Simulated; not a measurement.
# NbRh: response to strain

Aim: deform NbRh (equal xx and yy strain of +1 %) and compute stress, forces and field gradients with LAPW, PAW and all-electron datasets made for the crystal.

Program: an electronic-structure code. Level of theory: DFT PBEsol, scalar-relativistic. These are calculated values, not measurements.

### 1 The system as given

The structure is tetragonal, space group P4/mmm (No. 123). The conventional cell has a = 2.842 Å, b = 2.842 Å, c = 3.809 Å, α = 90.00°, β = 90.00°, γ = 90.00°. Nb (site symmetry 4/mmm) is surrounded by 8 Rh at 2.77 Å and 4 Nb at 2.84 Å. Rh (site symmetry 4/mmm) has 8 Nb at 2.77 Å and 4 Rh at 2.84 Å as nearest neighbours.

Coordinates:

```
Nb Rh
1.0
     2.84200    0.00000    0.00000
     0.00000    2.84200    0.00000
     0.00000    0.00000    3.80900
Nb Rh
1 1
Direct
  0.00000 0.00000 0.00000
  0.50000 0.50000 0.50000
```

Atoms are numbered in the order of the input: Nb1, Rh2.

### 2 The deformed structure

Space group P4/mmm before, P4/mmm after.

### 3 LAPW, all electrons

Contents of input.yaml:

```yaml
crystal:
  lattice:
    - [2.87042, 0.0, 0.0]
    - [0.0, 2.87042, 0.0]
    - [0.0, 0.0, 3.809]
  atoms:
    - { symbol: Nb, position: [0.0, 0.0, 0.0] }
    - { symbol: Rh, position: [0.5, 0.5, 0.5] }
kpoints:
  mp_grid: { grid: [14, 14, 11] }
  band_path:
    path:
      - [0.0, 0.0, 0.0]
      - [0.0, 0.5, 0.0]
      - [0.5, 0.5, 0.0]
      - [0.0, 0.0, 0.0]
      - [0.0, 0.0, 0.5]
      - [0.0, 0.5, 0.5]
      - [0.5, 0.5, 0.5]
      - [0.0, 0.0, 0.5]
      - [0.0, 0.5, 0.0]
    npoints: 5
scf:
  occupations: { method: fermi_dirac, width: 0.05 }
hamiltonian:
  xc: pbesol
  pseudopotentials: { kind: all_electron, lapw: { basis_error: 0.001 } }
output:
  forces: true
  stress: true
  eigenvalues: true
```

Launch:

```bash
$ dft run input.yaml --threads 1 --pin off --max-ram 3072MiB --backend cpu --events-out ev --progress --plain --runs-dir out
```

The log of the run, shortened:

```text
LAPW: plane waves up to 8.007 Å⁻¹, error target 1.0e-3 eV per atom; small_component_spin mean_spin; Nb in spheres of 1.361 Å, 29 of its electrons in bands, Dirac shells []; Rh in spheres of 1.422 Å, 27 of its electrons in bands, Dirac shells []
[...]
Pseudopotentials: kind: all_electron
Pseudopotential: Nb, LAPW, valence charge 29, Koelling and Harmon's equation, gaussian nucleus
Pseudopotential: Rh, LAPW, valence charge 27, Koelling and Harmon's equation, gaussian nucleus
Functional definition: PBEsol
[...]
Crystal: 2 atoms, lattice volume = 31.384 Å³
Basis set: ecut = 244.2478931179879 eV, 269 PW (Γ), exchange–correlation at level 2
Bands: 34, of which v1, the nominal top of the filled ones, is band 28 counted from 1 (27 counted from 0)
Symmetry: 16 space group operations
Space group: P4/mmm (ITA 123), of the structure as read, at distance tolerance 3.2e-5 Å
k-points: 216 of 2156
[...]
SCF iter   1: F=—  HF=-234014.042020 eV  |F-HF|=—  |Δ(HF+E_count)|=         —  Δρ=4.64e-2  dr2=6.28e-1  ethr=1.12e-3  ⟨swp⟩=2.2  Hψ=45521  notcnv=0
[...]
the basis was enlarged: its passes take 1.1 MiB over the memory plan, 1 of 1 planned eigensolver slots
[...]
SCF iter  11: F=-234012.916927 eV  HF=-234012.916927 eV  |F-HF|=2.99e-8  |Δ(HF+E_count)|=   2.37e-7  Δρ=8.41e-6  dr2=2.54e-8  ethr=1.64e-9  ⟨swp⟩=2.0  Hψ=21670  notcnv=0
[...]
NSCF: frozen V_eff on 41 k-points
SCF converged after 11 iterations
Free energy (F): -234012.916927 eV
[...]
E sigma→0 (E₀):  -234012.909730 eV
Entropy (-TS):   -0.014393 eV (-7.197 meV/atom)
Fermi energy:    22.252969 eV
[...]
--- Forces (eV/Å), atoms counted from 1 ---
  atom   1  Nb    -0.00000000     0.00000000     0.00000000
  atom   2  Rh    -0.00000000     0.00000000     0.00000000
[...]
--- Stress (GPa, compression-positive) ---
       -6.196287       0.000000       0.000000
        0.000000      -6.196287       0.000000
        0.000000       0.000000      -3.065112
  P = ⅓ Tr σ = -5.1526 GPa (-51.526 kbar)
--- Band table (eV; the first three rows and the last of 216) ---
[...]
```

Run time: 36 s. Hardware: 1 thread of Intel Xeon 6975P-C (Granite Rapids), shared host; peak memory 0.78 GiB.

Result: pressure -5.15 GPa; no gap.

### 4 Frozen-core PAW

Contents of input.yaml:

```yaml
crystal:
  lattice:
    - [2.87042, 0.0, 0.0]
    - [0.0, 2.87042, 0.0]
    - [0.0, 0.0, 3.809]
  atoms:
    - { symbol: Nb, position: [0.0, 0.0, 0.0] }
    - { symbol: Rh, position: [0.5, 0.5, 0.5] }
kpoints:
  mp_grid: { grid: [14, 14, 11] }
scf:
  occupations: { method: fermi_dirac, width: 0.05 }
hamiltonian:
  xc: pbesol
  pseudopotentials: { kind: paw }
output:
  forces: true
  stress: true
  eigenvalues: true
  efg: { contact_densities: true }
```

Launch:

```bash
$ dft run input.yaml --threads 1 --pin off --max-ram 3072MiB --backend cpu --events-out ev --progress --plain --runs-dir out
```

The log of the run, shortened:

```text
Nb, Rh: output.efg is read without spin–orbit coupling, which moves field gradients at and beside such atoms by some per cent and up to a factor of two; PAW files take it under magnetization.noncollinear and magnetization.spin_orbit
[...]
Pseudopotentials: kind: paw
Pseudopotential: Nb, paw, valence charge 13, recommended cutoff 420 eV (normal)
Pseudopotential: Rh, paw, valence charge 17, recommended cutoff 420 eV (normal)
[... 1 set-up line as earlier in the session ...]
[...]
Crystal: 2 atoms, lattice volume = 31.384 Å³
Basis set: ecut = 420 eV, 617 PW (Γ), exchange–correlation on 40×40×54 points (8 copies of the dense FFT grid, shifted against one another)
Bands: 19, of which v1, the nominal top of the filled ones, is band 15 counted from 1 (14 counted from 0)
[... 2 set-up lines as earlier in the session ...]
k-points: 216 of 2156
[...]
  atom   1  Nb    -0.00000000     0.00000000     0.00000000
  atom   2  Rh     0.00000000    -0.00000000     0.00000000
[...]
--- Stress (GPa, compression-positive) ---
       -6.201871       0.000000       0.000000
        0.000000      -6.201871       0.000000
        0.000000       0.000000      -3.074035
  P = ⅓ Tr σ = -5.1593 GPa (-51.593 kbar)
--- PAW observables at the nuclei: V_zz in 10²¹ V/m², potentials from the cell's mean, atoms counted from 1 ---
  atom   1  Nb V_zz =    -1.028007   η = 0.0000   by run symmetry: allowed
            electrostatic potential = -6146.750771 V   contact ρ = 540051.409744 e/Å³
  atom   2  Rh V_zz =    +2.651527   η = 0.0000   by run symmetry: allowed
            electrostatic potential = -7027.638746 V   contact ρ = 788693.791343 e/Å³
--- Band table (eV; the first three rows and the last of 216) ---
  k-point 0: bands = ["-58.3303", "-34.7435", "-26.3093", "-26.1212", "-26.1212", "-10.8464", "-10.3495", "-10.3495", "12.9892", "14.6528", "15.1319", "17.8018", "17.8018", "19.2057", "19.3097", "21.2593", "24.1010", "24.1010", "24.3055"]
[...]
```

It took 4.1 s on 1 thread of Intel Xeon 6975P-C (Granite Rapids), shared host; peak memory 0.49 GiB.

Result: pressure -5.16 GPa; no gap; Vzz Nb1 -1.03 (η = 0.00), Rh2 2.65 (η = 0.00) (10²¹ V/m²).

### 5 Datasets made for this crystal

Edit input.yaml of step 4 so:

```diff
@@ -14,3 +14,3 @@
   xc: pbesol
-  pseudopotentials: { kind: paw }
+  pseudopotentials: { kind: all_electron, datasets: crystal }
 output:
```

Launch:

```bash
$ dft run input.yaml --threads 1 --pin off --max-ram 3072MiB --backend cpu --events-out ev --progress --plain --runs-dir out
```

The log of the run, shortened:

```text
[...]
band count auto-derived: 17 (N_el = 22.0; filled up to band 11; 15 by the electrons, moments and atoms)
Nb, Rh: output.efg is read without spin–orbit coupling, which moves field gradients at and beside such atoms by some per cent and up to a factor of two; PAW files take it under magnetization.noncollinear and magnetization.spin_orbit
[...]
[... 1 set-up line as earlier in the session ...]
Pseudopotential: Nb, paw, valence charge 13, recommended cutoff 280 eV (normal), Koelling and Harmon's equation, gaussian nucleus
Pseudopotential: Rh, paw, valence charge 17, recommended cutoff 280 eV (normal), Koelling and Harmon's equation, gaussian nucleus
[... 1 set-up line as earlier in the session ...]
[...]
Crystal: 2 atoms, lattice volume = 31.384 Å³
Basis set: ecut = 280 eV, 351 PW (Γ), exchange–correlation on 32×32×48 points (8 copies of the dense FFT grid, shifted against one another)
[...]
  atom   2  Rh     0.00000000     0.00000000     0.00000000
[...]
--- Stress (GPa, compression-positive) ---
       -6.193463       0.000000       0.000000
        0.000000      -6.193463       0.000000
        0.000000       0.000000      -3.062086
  P = ⅓ Tr σ = -5.1497 GPa (-51.497 kbar)
  It holds what live shells' own plane waves past their cutoff add
--- PAW observables at the nuclei: V_zz in 10²¹ V/m², potentials from the cell's mean, atoms counted from 1 ---
  atom   1  Nb V_zz =    -0.994874   η = 0.0000   by run symmetry: allowed
            electrostatic potential = -6144.937445 V   contact ρ = 540106.389269 e/Å³
  atom   2  Rh V_zz =    +2.664042   η = 0.0000   by run symmetry: allowed
            electrostatic potential = -7025.794458 V   contact ρ = 788715.790384 e/Å³
--- Band table (eV; the first three rows and the last of 216) ---
  k-point 0: bands = ["-32.5463", "-8.6473", "-8.1505", "-8.1505", "15.1855", "16.8479", "17.3259", "19.9985", "19.9985", "21.4028", "21.5059", "23.4577", "26.2997", "26.2997", "26.5040"]
[...]
```

It took 30 s on 1 thread of Intel Xeon 6975P-C (Granite Rapids), shared host; peak memory 1.1 GiB.

In short: pressure -5.15 GPa; no gap; Vzz Nb1 -0.99 (η = 0.00), Rh2 2.66 (η = 0.00) (10²¹ V/m²).

### 6 Side by side

Stress (GPa, compression positive):

```tsv
method	xx	yy	zz	yz	xz	xy
LAPW	-6.20	-6.20	-3.07	0.00	0.00	0.00
PAW	-6.20	-6.20	-3.07	0.00	0.00	0.00
crystal datasets	-6.19	-6.19	-3.06	0.00	0.00	0.00
```

| method | pressure (GPa) | Vzz Nb1 (10²¹ V/m²) | Vzz Rh2 (10²¹ V/m²) | SCF cycles, all passes |
| --- | --- | --- | --- | --- |
| LAPW | -5.15 | – | – | 11 |
| PAW | -5.16 | -1.03 | 2.65 | 6 |
| crystal datasets | -5.15 | -0.99 | 2.66 | 11 |

### 7 Results

| quantity | value |
| --- | --- |
| pressure | LAPW -5.15, PAW -5.16, crystal datasets -5.15 GPa |
| largest shear or deviatoric stress (LAPW) | 2.09 GPa |

What this shows: The largest part of the stress beyond the pressure is 2.09 GPa in size, in the zz component; the atoms are carried along and not relaxed. No run of the undeformed cell stands beside it, so the pressure holds what the given cell had before the change. PAW: stress within 0.01 GPa of LAPW. Crystal datasets: stress within 0.01 GPa of LAPW.
